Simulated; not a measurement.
# K3Na and its free atoms: cohesive energy from free atoms, by script

The task is a cohesive energy from free atoms, for K3Na and its free atoms.

Computed with an electronic-structure code, driven from Python. Level of theory: DFT PBEsol, plane waves, PAW.

## 1. The structure

K3Na Fm-3m: The structure is cubic, space group Fm-3m (No. 225). The conventional cell has a = 10.145 Å, b = 10.145 Å, c = 10.145 Å, α = 90.00°, β = 90.00°, γ = 90.00°. K (site symmetry -43m) has 4 K at 4.39 Å and 4 Na at 4.39 Å as nearest neighbours. Around K (site symmetry m-3m) lie 8 K at 4.39 Å. Around Na (site symmetry m-3m) lie 8 K at 4.39 Å.

K Pmmm: Symmetry: Pmmm, No. 47, orthorhombic system. The conventional cell has a = 10.000 Å, b = 10.500 Å, c = 11.000 Å, α = 90.00°, β = 90.00°, γ = 90.00°.

Na Pmmm: The structure is orthorhombic, space group Pmmm (No. 47). The conventional cell has a = 10.000 Å, b = 10.500 Å, c = 11.000 Å, α = 90.00°, β = 90.00°, γ = 90.00°.

The script holds or builds the structure itself.

## 2. The code

k3na_cohesive.py reads:

```python
"""Binding of K3Na against spin-polarised atoms in a box."""

from collections import Counter
import warnings

import dft as az

PHASES = {
    "K3Na": (
        [(0.0, 5.07268961, 5.07268961), (5.07268961, 0.0, 5.07268961), (5.07268961, 5.07268961, 0.0)],
        [
            ("K", (0.25, 0.25, 0.25)),
            ("K", (0.75, 0.75, 0.75)),
            ("K", (0.5, 0.5, 0.5)),
            ("Na", (0.0, 0.0, 0.0)),
        ],
    ),
}


def build(vectors, sites):
    crystal = az.Crystal(lattice=az.Lattice.of(vectors))
    for symbol, position in sites:
        crystal = crystal.atom(symbol, position)
    return crystal


def counts(outcome):
    return Counter(site.symbol for site in outcome.lattice.sites)

UNPAIRED = {"K": 1, "Na": 1}  # unpaired electrons of the free atoms


def compute(name, crystal):
    calc = (
        crystal.calculation()
        .functional("pbesol")
        .basis(460)
        .kpoints(spacing=0.16)
        .occupations("cold", width=0.02)
    )
    if name.endswith(" atom"):
        calc = calc.kpoints(1, 1, 1).occupations("fermi_dirac", width=0.01)
        if UNPAIRED[name.split()[0]]:
            calc = calc.spin("collinear")
        return calc.run(threads=1)
    calc = calc.relax(force_tolerance=0.02, max_steps=60, cell=True)
    return calc.run(threads=1)


def main() -> None:
    warnings.simplefilter("ignore", az.DeckWarning)

    phases = {name: build(*cell) for name, cell in PHASES.items()}
    # free atoms: a low-symmetry box, moments by the rule of Hund
    for element, moment in UNPAIRED.items():
        phases[f"{element} atom"] = az.Lattice.orthorhombic(10.0, 10.5, 11.0).atom(element, (0.5, 0.5, 0.5), moment=moment or None)

    done = {name: compute(name, crystal) for name, crystal in phases.items()}

    for element in UNPAIRED:
        atom = done[f"{element} atom"].report
        print(f"{element} atom: {atom['energy_sigma0_ev']:.4f} eV, moment {atom['magnetization_mub']:.2f} muB")
    solid = done["K3Na"]
    n = counts(solid)
    binding = (sum(k * done[f"{e} atom"].report["energy_sigma0_ev"] for e, k in n.items()) - solid.report["energy_sigma0_ev"]) / sum(n.values())
    print(f"cohesive energy {binding:.3f} eV/atom = {96.4853 * binding:.0f} kJ/mol of atoms (no zero-point energy)")


if __name__ == "__main__":
    main()
```

## 3. The calls as engine input

The package turns the script's settings into the engine's input (first run):

```yaml
crystal:
  lattice:
    - [0.0, 5.07268961, 5.07268961]
    - [5.07268961, 0.0, 5.07268961]
    - [5.07268961, 5.07268961, 0.0]
  atoms:
    - { symbol: K, position: [0.25, 0.25, 0.25] }
    - { symbol: K, position: [0.75, 0.75, 0.75] }
    - { symbol: K, position: [0.5, 0.5, 0.5] }
    - { symbol: Na, position: [0.0, 0.0, 0.0] }
basis:
  ecutwfc: 460.0
kpoints:
  mp_grid:
    kspacing: 0.16
hamiltonian:
  xc: pbesol
scf:
  occupations:
    method: cold
    width: 0.02
relax:
  f_tol: 0.02
  max_steps: 60
  cell: {}
```

## 4. The run

Run with:

```
> python k3na_cohesive.py
```

What it wrote:

```text
K atom: -1515.1487 eV, moment 1.00 muB
Na atom: -1474.7351 eV, moment 1.00 muB
cohesive energy 0.927 eV/atom = 89 kJ/mol of atoms (no zero-point energy)
```

Wall time 92 s (1 thread of Arm Neoverse V2, shared host); peak memory 0.91 GiB.

## 5. Inputs of later runs

The engine's inputs for the other runs:

Run 2, against run 1:

```diff
@@ -3,3 +3,3 @@
-    - [0.0, 5.07268961, 5.07268961]
-    - [5.07268961, 0.0, 5.07268961]
-    - [5.07268961, 5.07268961, 0.0]
+    - [10.0, 0.0, 0.0]
+    - [0.0, 10.5, 0.0]
+    - [0.0, 0.0, 11.0]
@@ -7,4 +7 @@
-    - { symbol: K, position: [0.25, 0.25, 0.25] }
-    - { symbol: K, position: [0.75, 0.75, 0.75] }
-    - { symbol: K, position: [0.5, 0.5, 0.5] }
-    - { symbol: Na, position: [0.0, 0.0, 0.0] }
+    - { symbol: K, position: [0.5, 0.5, 0.5], spin: 1.0 }
@@ -15 +12 @@
-    kspacing: 0.16
+    grid: [1, 1, 1]
@@ -17,0 +15,2 @@
+magnetization:
+  spin_polarized: true
@@ -20,6 +19,2 @@
-    method: cold
-    width: 0.02
-relax:
-  f_tol: 0.02
-  max_steps: 60
-  cell: {}
+    method: fermi_dirac
+    width: 0.01
```

Run 3, against run 1:

```diff
@@ -3,3 +3,3 @@
-    - [0.0, 5.07268961, 5.07268961]
-    - [5.07268961, 0.0, 5.07268961]
-    - [5.07268961, 5.07268961, 0.0]
+    - [10.0, 0.0, 0.0]
+    - [0.0, 10.5, 0.0]
+    - [0.0, 0.0, 11.0]
@@ -7,4 +7 @@
-    - { symbol: K, position: [0.25, 0.25, 0.25] }
-    - { symbol: K, position: [0.75, 0.75, 0.75] }
-    - { symbol: K, position: [0.5, 0.5, 0.5] }
-    - { symbol: Na, position: [0.0, 0.0, 0.0] }
+    - { symbol: Na, position: [0.5, 0.5, 0.5], spin: 1.0 }
@@ -15 +12 @@
-    kspacing: 0.16
+    grid: [1, 1, 1]
@@ -17,0 +15,2 @@
+magnetization:
+  spin_polarized: true
@@ -20,6 +19,2 @@
-    method: cold
-    width: 0.02
-relax:
-  f_tol: 0.02
-  max_steps: 60
-  cell: {}
+    method: fermi_dirac
+    width: 0.01
```

## 6. The runs side by side

From the records of these 3 runs:

```
run   kind of run          system  space group at the end  k spacing  occupations  width (eV)  energy (eV/atom)  final volume (Å³/atom)  gap on the mesh (eV)  moment (μB/cell)  SCF cycles in all  CPU time (s)
  1    relaxation  K3Na (4 atoms)                   Fm-3m       0.16         cold        0.02        -1505.9719                   60.28                  0.00              0.00                 20            17
  2  single point      K (1 atom)                    Pmmm    not set  fermi_dirac        0.01        -1515.1487                 1155.00                  1.01              1.00                 12            32
  3  single point     Na (1 atom)                    Pmmm    not set  fermi_dirac        0.01        -1474.7351                 1155.00                  1.58              1.00                 14            43
```

Energies are extrapolated to zero smearing width, as in the script. Totals carry meaning only in balanced differences at one level of theory.

## 7. The relaxation of run 1, step by step

Step by step:

```csv
step,energy from step 1 (eV/cell),largest force component (eV/Å),pressure (GPa),volume (Å³)
1,0.0000,0.0000,-0.27,261.06
2,-0.0039,0.0000,-0.24,258.65
3,-0.0165,0.0000,0.03,241.14
4,-0.0164,0.0000,0.03,241.14
```

Step 1 is the start. Step 4 repeats the geometry before it on a plane-wave basis chosen anew for that cell, so its energy need not be comparable with the rows above.

Lengths and angles in the start's conventional setting:

|  | before | after | change |
| --- | --- | --- | --- |
| a (Å) | 10.145 | 9.880 | -2.6 % |
| b (Å) | 10.145 | 9.880 | -2.6 % |
| c (Å) | 10.145 | 9.880 | -2.6 % |
| volume (Å³/atom) | 65.27 | 60.28 | -7.6 % |
| shortest distance (Å) | 4.393 | 4.278 | -2.6 % |
| space group (0.01 Å) | Fm-3m | Fm-3m | same |

The run keeps the 48 symmetry operations of the start, so it could not have lowered the symmetry.

## 8. What came out

| quantity | value |
| --- | --- |
| cohesive energy, no zero point | 0.927 eV/atom |
| runs compared | 3 |

**Reading.** In run 1, over 2 moves the cell shrank by 7.6 % in volume, and the space group stayed Fm-3m. Caveats:
- For the metals among these cells the mesh is coarse, so their volumes and pressures are rough.
- Free atoms in a box carry small image and symmetry errors, and spin-orbit coupling is left out. Whether this is the phase that is stable at ambient conditions was not tested.
